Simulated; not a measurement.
# C₂H₃BBrF: one molecule under many settings

How do the results and run time of C₂H₃BBrF respond when the settings are drawn wide?

The runs use an electronic-structure code, Gaussian basis; the settings change from run to run.

## Step 1: The relaxed structure

An earlier PBE0-D4 in a triple-zeta def2 set relaxation fixed the geometry.

SMILES `B/C(Br)=C\F`, 8 atoms, charge 0, spin multiplicity 1.

Atoms are counted from 1 here; the program's logs count them from 0.

Bond lengths: B1–C2 1.528 Å, B1–H6 1.193 Å, B1–H7 1.191 Å, C2–Br3 1.901 Å, C2–C4 1.339 Å, C4–F5 1.320 Å, C4–H8 1.086 Å. Angles: C2–B1–H6 118.5°, C2–B1–H7 120.6°, H6–B1–H7 121.0°, B1–C2–Br3 120.7°, B1–C2–C4 124.6°, Br3–C2–C4 114.8°, C2–C4–F5 122.1°, C2–C4–H8 125.6°, F5–C4–H8 112.3°.

## Step 2: revPBE/aug-cc-pVTZ

Set apart from the defaults: atoms shaken by 0.15 Å.

The input, in.yaml:

```yaml
crystal:
  periodic: [false, false, false]
  atoms:
    - {symbol: B, position_ang: [0.446137, 0.986291, 0.022641]}
    - {symbol: C, position_ang: [0.457572, -0.115337, 0.120007]}
    - {symbol: Br, position_ang: [1.840239, -0.943828, 0.651377]}
    - {symbol: C, position_ang: [-0.720124, -1.096682, -0.094209]}
    - {symbol: F, position_ang: [-1.716240, -0.323826, -0.922015]}
    - {symbol: H, position_ang: [-0.460477, 1.843178, -0.505190]}
    - {symbol: H, position_ang: [1.479459, 1.951716, 0.271974]}
    - {symbol: H, position_ang: [-0.595366, -1.987163, -0.139731]}
basis:
  gaussian: {orbitals: aug-cc-pVTZ}
hamiltonian: {xc: {name: revPBE}}
```

Run with:

```bash
> dft run in.yaml --threads 4 --pin off --events-out ev --progress --plain --max-ram 10444MiB
```

What it wrote:

```text
Functional definition: revPBE
  name "revPBE"
  cite "Zhang & Yang, Phys. Rev. Lett. 80, 890 (1998) doi:10.1103/PhysRevLett.80.890"
  cite "Perdew, Burke & Ernzerhof, Phys. Rev. Lett. 77, 3865 (1996) doi:10.1103/PhysRevLett.77.3865"
  parameter kappa = 1.245
  parameter beta = 0.06672455060314922
  exchange = pbe_x(kappa = kappa, mu = beta*pi^2/3)
  correlation = pbe_c(beta = beta)
1466 factors; their error is unknown
mean field evaluation 1: about -75500.1387 eV, gradient 1.2e2 eV
mean field evaluation 2: about -74645.3109 eV, gradient 4.4e2 eV
mean field evaluation 4: about -75521.5573 eV, gradient 1.2e2 eV
mean field evaluation 8: about -75547.3070 eV, gradient 3.4e0 eV
mean field evaluation 16: about -75547.3122 eV, gradient 4.2e-3 eV
mean field -75547.31215202 eV, -2776.3125137795 hartree, gradient 3.9e-5 eV, S^2 0.000000; 1 other end points of the search recorded, 0 dependent functions left out
reference -75547.31223467 eV, -2776.3125168166 hartree; 32, 32 occupied and 280, 280 virtual orbitals, 1466 factors
Total energy: -75547.31223467 eV, -2776.3125168166 hartree
```

It took 4.6 s on 4 threads of Arm Neoverse V2, shared host; peak memory 0.46 GiB.

## Step 3: B97M-V/STO-3G

Set apart from the defaults: charge +1, multiplicity 2, atoms shaken by 0.15 Å, density fitting with def2-universal-jkfit.

The input, in.yaml:

```yaml
crystal:
  periodic: [false, false, false]
  atoms:
    - {symbol: B, position_ang: [0.355807, 1.424405, -0.127126]}
    - {symbol: C, position_ang: [0.468235, -0.290564, 0.093347]}
    - {symbol: Br, position_ang: [1.797460, -1.488757, 1.080393]}
    - {symbol: C, position_ang: [-0.479713, -0.950797, -0.130824]}
    - {symbol: F, position_ang: [-1.780593, -0.486336, -0.656572]}
    - {symbol: H, position_ang: [-0.653964, 2.071243, -0.512976]}
    - {symbol: H, position_ang: [1.246503, 2.096374, 0.549592]}
    - {symbol: H, position_ang: [-0.921778, -2.142005, -0.302865]}
basis:
  gaussian: {orbitals: STO-3G, fitting: {mean_field: def2-universal-jkfit}}
total_charge: 1
magnetization: {spin_polarized: true, initial_magnetization: 1}
hamiltonian: {xc: {name: B97M-V}}
output: {forces: true}
```

Same command.

What it wrote:

```text
Functional definition: B97M-V
  name "B97M-V"
  cite "Mardirossian & Head-Gordon, J. Chem. Phys. 142, 074111 (2015) doi:10.1063/1.4907719"
  cite "Becke, J. Chem. Phys. 107, 8554 (1997) doi:10.1063/1.475007"
  cite "Vydrov & Van Voorhis, J. Chem. Phys. 133, 244103 (2010) doi:10.1063/1.3521275"
  # Of w^i u^j: cxij and so on, Table III.
  parameter cx00 = 1.000
  parameter cx01 = 1.308
  parameter cx02 = 1.901
  parameter cx10 = 0.416
  parameter cx11 = 3.070
  parameter css00 = 1.000
  parameter css02 = -1.855
  parameter css10 = -5.668
  parameter css32 = -20.497
  parameter css42 = -20.364
  parameter cos00 = 1.000
  parameter cos01 = 1.573
  parameter cos03 = -6.298
  parameter cos10 = 2.535
  parameter cos32 = -6.427
  parameter b = 6.0
  parameter c = 0.01
  gx(w, u) = cx00 + cx01*u + cx02*u^2 + (cx10 + cx11*u)*w
  gss(w, u) = css00 + css02*u^2 + css10*w + (css32*w^3 + css42*w^4)*u^2
  gos(w, u) = cos00 + cos01*u + cos03*u^3 + cos10*w + cos32*w^3*u^2
  exchange = spin_sum(e_x_unif_s*gx(b97_w, b97_u_x))
  correlation = spin_sum(e_c_pw_mod_same_spin*gss(b97_w, b97_u_same))
      + integral(e_c_pw_mod_opposite_spin*gos(b97_w_opposite, b97_u_opposite)) + vv10(b, c)
622 factors; integrals over basis functions are off by at most 1.8e-2 eV
mean field evaluation 1: about -74701.6842 eV, gradient 1.7e1 eV
mean field evaluation 2: about -74555.2513 eV, gradient 1.3e2 eV
mean field evaluation 4: about -74701.1699 eV, gradient 1.7e1 eV
mean field evaluation 8: about -74705.2846 eV, gradient 2.7e-2 eV
mean field evaluation 16: about -74700.3455 eV, gradient 1.2e1 eV
mean field evaluation 32: about -74705.1931 eV, gradient 1.1e0 eV
mean field -74705.28462952 eV, -2745.3685730744 hartree, gradient 1.5e-5 eV, S^2 0.751610; 8 other end points of the search recorded, 0 dependent functions left out
the calculation of the forces begins
reference -74705.28465909 eV, -2745.3685741608 hartree; 32, 31 occupied and 9, 10 virtual orbitals, 622 factors
Total energy: -74705.28465909 eV, -2745.3685741608 hartree
Atom 0 at     0.355807     1.424405    -0.127126 Å, force     1.542616     0.936548     2.921585 eV/Å
Atom 1 at     0.468235    -0.290564     0.093347 Å, force    15.423393    11.486475     4.401738 eV/Å
Atom 2 at     1.797460    -1.488757     1.080393 Å, force    -1.064479     2.058747    -1.282164 eV/Å
Atom 3 at    -0.479713    -0.950797    -0.130824 Å, force   -21.281859   -15.214241    -6.750997 eV/Å
Atom 4 at    -1.780593    -0.486336    -0.656572 Å, force     2.538736     1.003740     0.948736 eV/Å
Atom 5 at    -0.653964     2.071243    -0.512976 Å, force     1.534621    -1.788778     0.063229 eV/Å
Atom 6 at     1.246503     2.096374     0.549592 Å, force    -1.750593    -1.583901    -1.866358 eV/Å
Atom 7 at    -0.921778    -2.142005    -0.302865 Å, force     3.057566     3.101410     1.564231 eV/Å
Dipole moment:    -0.417042     0.162654    -0.328139 e Å
```

Wall time 5.5 s (4 threads of Arm Neoverse V2, shared host).

Largest force 27.018 eV/Å, ⟨S²⟩ 0.752.

## Step 4: PBE-QIDH/def2-SVPD

This run has charge +1, multiplicity 2.

The input, in.yaml:

```yaml
crystal:
  periodic: [false, false, false]
  atoms:
    - {symbol: B, position_ang: [0.343126, 1.285265, 0.047777]}
    - {symbol: C, position_ang: [0.340769, -0.237446, 0.170346]}
    - {symbol: Br, position_ang: [1.813718, -1.149097, 0.953870]}
    - {symbol: C, position_ang: [-0.654088, -1.031405, -0.244372]}
    - {symbol: F, position_ang: [-1.745530, -0.549780, -0.809198]}
    - {symbol: H, position_ang: [-0.601255, 1.816735, -0.450300]}
    - {symbol: H, position_ang: [1.268657, 1.922981, 0.441773]}
    - {symbol: H, position_ang: [-0.673297, -2.114253, -0.165695]}
basis:
  gaussian: {orbitals: def2-SVPD}
total_charge: 1
magnetization: {spin_polarized: true, initial_magnetization: 1}
hamiltonian: {xc: {name: PBE-QIDH}}
```

Same command.

What it wrote:

```text
Functional definition: PBE-QIDH
  name "PBE-QIDH"
  cite "Brémond, Sancho-García, Pérez-Jiménez & Adamo, J. Chem. Phys. 141, 031101 (2014) doi:10.1063/1.4890314"
  cite "Perdew, Burke & Ernzerhof, Phys. Rev. Lett. 77, 3865 (1996) doi:10.1103/PhysRevLett.77.3865"
  parameter a = 3^(-1/3)
  parameter c = 1/3
  exchange = (1 - a)*pbe_x + a*exact_x
  correlation = (1 - c)*pbe_c + c*(mp2_os + mp2_ss)
1455 factors; integrals over basis functions are off by at most 8.5e-4 eV
mean field evaluation 1: about -75501.3940 eV, gradient 3.1e1 eV
mean field evaluation 2: about -75501.4438 eV, gradient 3.0e1 eV
mean field evaluation 4: about -75505.6840 eV, gradient 2.6e0 eV
mean field evaluation 8: about -75505.7315 eV, gradient 2.6e-1 eV
mean field evaluation 16: about -75505.7349 eV, gradient 2.1e-2 eV
mean field evaluation 32: about -75505.7349 eV, gradient 4.0e-6 eV
mean field -75505.73494441 eV, -2774.7845795819 hartree, gradient 4.0e-6 eV, S^2 0.766840; 4 other end points of the search recorded, 0 dependent functions left out
13 core orbitals not correlated: weight in the atoms' cores, before any rotation towards them, 1.000 or more for the frozen orbitals, at most 0.000 for the correlated occupied ones
reference -75505.73496659 eV, -2774.7845803967 hartree; 19, 18 occupied and 116, 117 virtual orbitals, 1455 factors
second order -23.36175175 eV of doubles, -0.00000000 eV of singles
Total energy: -75513.52221717 eV, -2775.0707565773 hartree
```

Run time: 7.5 s. Hardware: 4 threads of Arm Neoverse V2, shared host; peak memory 0.51 GiB.

⟨S²⟩ 0.767.

## Step 5: revPBE0/def2-mTZVP

Edit in.yaml of step 4 so:

```diff
@@ -12,5 +12,4 @@
 basis:
-  gaussian: {orbitals: def2-SVPD}
-total_charge: 1
-magnetization: {spin_polarized: true, initial_magnetization: 1}
-hamiltonian: {xc: {name: PBE-QIDH}}
+  gaussian: {orbitals: def2-mTZVP}
+hamiltonian: {xc: {name: revPBE0}}
+output: {forces: true}
```

Launched as before.

What it wrote:

```text
Functional definition: revPBE0
  name "revPBE0"
  cite "Zhang & Yang, Phys. Rev. Lett. 80, 890 (1998) doi:10.1103/PhysRevLett.80.890"
  cite "Adamo & Barone, J. Chem. Phys. 110, 6158 (1999) doi:10.1063/1.478522"
  cite "Perdew, Burke & Ernzerhof, Phys. Rev. Lett. 77, 3865 (1996) doi:10.1103/PhysRevLett.77.3865"
  parameter a = 0.25
  parameter kappa = 1.245
  parameter beta = 0.06672455060314922
  exchange = (1 - a)*pbe_x(kappa = kappa, mu = beta*pi^2/3) + a*exact_x
  correlation = pbe_c(beta = beta)
1100 factors; integrals over basis functions are off by at most 1.4e-3 eV
mean field evaluation 1: about -75551.5659 eV, gradient 4.0e1 eV
mean field evaluation 2: about -75549.0527 eV, gradient 4.9e1 eV
mean field evaluation 4: about -75555.3119 eV, gradient 4.0e0 eV
mean field evaluation 8: about -75555.5076 eV, gradient 4.0e-1 eV
mean field evaluation 16: about -75555.5079 eV, gradient 5.1e-5 eV
mean field -75555.50785204 eV, -2776.6137001998 hartree, gradient 1.4e-5 eV, S^2 0.000000; 0 other end points of the search recorded, 0 dependent functions left out
the calculation of the forces begins
reference -75555.50788806 eV, -2776.6137015237 hartree; 32, 32 occupied and 89, 89 virtual orbitals, 1100 factors
Total energy: -75555.50788806 eV, -2776.6137015237 hartree
Atom 0 at     0.343126     1.285265     0.047777 Å, force     0.010360     0.181649    -0.009778 eV/Å
Atom 1 at     0.340769    -0.237446     0.170346 Å, force    -0.054772     0.068407    -0.031962 eV/Å
Atom 2 at     1.813718    -1.149097     0.953870 Å, force     0.274351    -0.146316     0.144034 eV/Å
Atom 3 at    -0.654088    -1.031405    -0.244372 Å, force     0.153383    -0.241110     0.093448 eV/Å
Atom 4 at    -1.745530    -0.549780    -0.809198 Å, force    -0.364727     0.105021    -0.184219 eV/Å
Atom 5 at    -0.601255     1.816735    -0.450300 Å, force     0.021921     0.019623     0.008986 eV/Å
Atom 6 at     1.268657     1.922981     0.441773 Å, force    -0.021295     0.009582    -0.011026 eV/Å
Atom 7 at    -0.673297    -2.114253    -0.165695 Å, force    -0.019219     0.003145    -0.009481 eV/Å
Dipole moment:    -0.145890    -0.186645    -0.055116 e Å
```

It took 1.7 s on 4 threads of Arm Neoverse V2, shared host.

Largest force 0.422 eV/Å, dipole 1.17 D.

## Step 6: PBE0-DH/cc-pVTZ-DK

This run has coordinates scaled by 1.05, finite nuclei, high accuracy.

The input, in.yaml:

```yaml
crystal:
  periodic: [false, false, false]
  atoms:
    - {symbol: B, position_ang: [0.360282, 1.349528, 0.050166]}
    - {symbol: C, position_ang: [0.357808, -0.249318, 0.178863]}
    - {symbol: Br, position_ang: [1.904404, -1.206552, 1.001563]}
    - {symbol: C, position_ang: [-0.686793, -1.082975, -0.256591]}
    - {symbol: F, position_ang: [-1.832807, -0.577269, -0.849658]}
    - {symbol: H, position_ang: [-0.631318, 1.907571, -0.472815]}
    - {symbol: H, position_ang: [1.332090, 2.019130, 0.463862]}
    - {symbol: H, position_ang: [-0.706962, -2.219966, -0.173979]}
basis:
  gaussian: {orbitals: cc-pVTZ-DK, nuclear_model: gaussian}
hamiltonian: {xc: {name: PBE0-DH}}
accuracy: high
output: {forces: true}
```

Same command.

What it wrote:

```text
Functional definition: PBE0-DH
  name "PBE0-DH"
  cite "Brémond & Adamo, J. Chem. Phys. 135, 024106 (2011) doi:10.1063/1.3604569"
  cite "Perdew, Burke & Ernzerhof, Phys. Rev. Lett. 77, 3865 (1996) doi:10.1103/PhysRevLett.77.3865"
  parameter a = 1/2
  parameter c = 1/8
  exchange = (1 - a)*pbe_x + a*exact_x
  correlation = (1 - c)*pbe_c + c*(mp2_os + mp2_ss)
3535 factors; integrals over basis functions are off by at most 5.1e-9 eV
mean field evaluation 1: about -76416.4833 eV, gradient 2.6e1 eV
mean field evaluation 2: about -76416.6109 eV, gradient 2.6e1 eV
mean field evaluation 4: about -76418.0332 eV, gradient 5.2e0 eV
mean field evaluation 8: about -76418.0985 eV, gradient 5.2e-1 eV
mean field evaluation 16: about -76418.0991 eV, gradient 3.1e-4 eV
mean field -76418.09909415 eV, -2808.3133436620 hartree, gradient 3.8e-8 eV, S^2 0.000000; 0 other end points of the search recorded, 0 dependent functions left out
13 core orbitals not correlated: weight in the atoms' cores, before any rotation towards them, 1.000 or more for the frozen orbitals, at most 0.000 for the correlated occupied ones
reference -76418.09909587 eV, -2808.3133437252 hartree; 19, 19 occupied and 173, 173 virtual orbitals, 3535 factors
second order -29.98619161 eV of doubles, -0.00000000 eV of singles
the calculation of the forces begins
Total energy: -76421.84736982 eV, -2808.4510902523 hartree
Relativity: scalar
Atom 0 at     0.360282     1.349528     0.050166 Å, force     0.035325    -0.443008     0.052966 eV/Å
Atom 1 at     0.357808    -0.249318     0.178863 Å, force    -1.642598    -0.943273    -0.714656 eV/Å
Atom 2 at     1.904404    -1.206552     1.001563 Å, force    -1.519417     0.836410    -0.799797 eV/Å
Atom 3 at    -0.686793    -1.082975    -0.256591 Å, force     0.710321     1.048812     0.256955 eV/Å
Atom 4 at    -1.832807    -0.577269    -0.849658 Å, force     2.430583    -0.910002     1.244621 eV/Å
Atom 5 at    -0.631318     1.907571    -0.472815 Å, force     1.069201    -0.692121     0.571275 eV/Å
Atom 6 at     1.332090     2.019130     0.463862 Å, force    -1.060374    -0.800635    -0.445699 eV/Å
Atom 7 at    -0.706962    -2.219966    -0.173979 Å, force    -0.023041     1.903816    -0.165664 eV/Å
Dipole moment:    -0.095782    -0.158519    -0.033265 e Å
```

It took 36 s on 4 threads of Arm Neoverse V2, shared host; peak memory 1.2 GiB.

Largest force 2.878 eV/Å, dipole 0.90 D.

(Continued in part 2 of 2.)
